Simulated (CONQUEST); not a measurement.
**SiGe under changes of volume**

One of the cells (21.291 Å³/atom); the others are scaled copies at fixed shape and fractional positions:

```
Ge Si
1.0
     3.90445    0.00000    0.00000
     0.00000    6.45078    0.00000
     0.00000    0.00000    6.76271
Ge Si
4 4
Cartesian
  0.0000 0.0025 4.5085
  1.9522 0.0025 1.1271
  0.0000 3.2279 2.2542
  1.9522 3.2279 5.6356
  0.0000 2.4165 4.5085
  1.9522 2.4165 1.1271
  0.0000 5.6419 2.2542
  1.9522 5.6419 5.6356
```

The cell comes from a database or a generator and needn't be the stable form of this composition.

```yaml
Program: CONQUEST 1.3
Functional: PBE
Potentials_or_basis: PseudoDojo NC PBE, DZP, grid of 40 × 64 × 64 points
k_mesh: 7 × 4 × 4
Occupations: fermi-dirac, width 0.05 eV
Spin: no spin polarisation
```

| volume (Å³/atom) | energy over the lowest point (meV/atom) | pressure (GPa) | gap on the mesh (eV) | largest force (eV/Å) |
| --- | --- | --- | --- | --- |
| 20.014 | 53.56 | 9.1 | 0.35 | 0.066 |
| 20.440 | 32.32 | 6.9 | 0.39 | 0.058 |
| 20.866 | 16.84 | 4.8 | 0.42 | 0.052 |
| 21.291 | 6.58 | 2.9 | 0.46 | 0.040 |
| 21.717 | 1.14 | 1.2 | 0.43 | 0.033 |
| 22.143 | 0.00 | -0.3 | 0.38 | 0.031 |
| 22.569 | ? | ? | ? | ? |

Problem. What does the run at 22.569 Å³/atom give?

Solution. Energy over the lowest point 2.74 meV/atom; pressure -1.7 GPa; gap on the mesh 0.33 eV; largest force 0.022 eV/Å.

Worked out: A Birch-Murnaghan fit of order 3 (a polynomial in V^(-2/3)) to the other rows has its minimum at 22.04 Å³/atom with B0 = V·E''(V) = 79 GPa and B' = 3.7 at fixed shape and positions, which overstates the stiffness. It gives 2.87 meV/atom at 22.569 Å³/atom, against the run's 2.74, and -dE/dV = -1.8 GPa, against -1.7. 

Energies are extrapolated to zero smearing.

Caveats: an odd mesh through Γ misses points on the zone boundary, where band edges often lie; the basis of atomic orbitals isn't converged, which shifts pressures, moduli and gaps. Spin-orbit coupling on Ge is left out.

Time and hardware: 7 timed runs behind this (PBE equation of state) took 60 to 71 s of wall time each (median 66 s), on one thread of Intel Xeon Platinum 8488C (Sapphire Rapids). Launch command: `Conquest`. The hosts were shared with other jobs, which can slow a run.
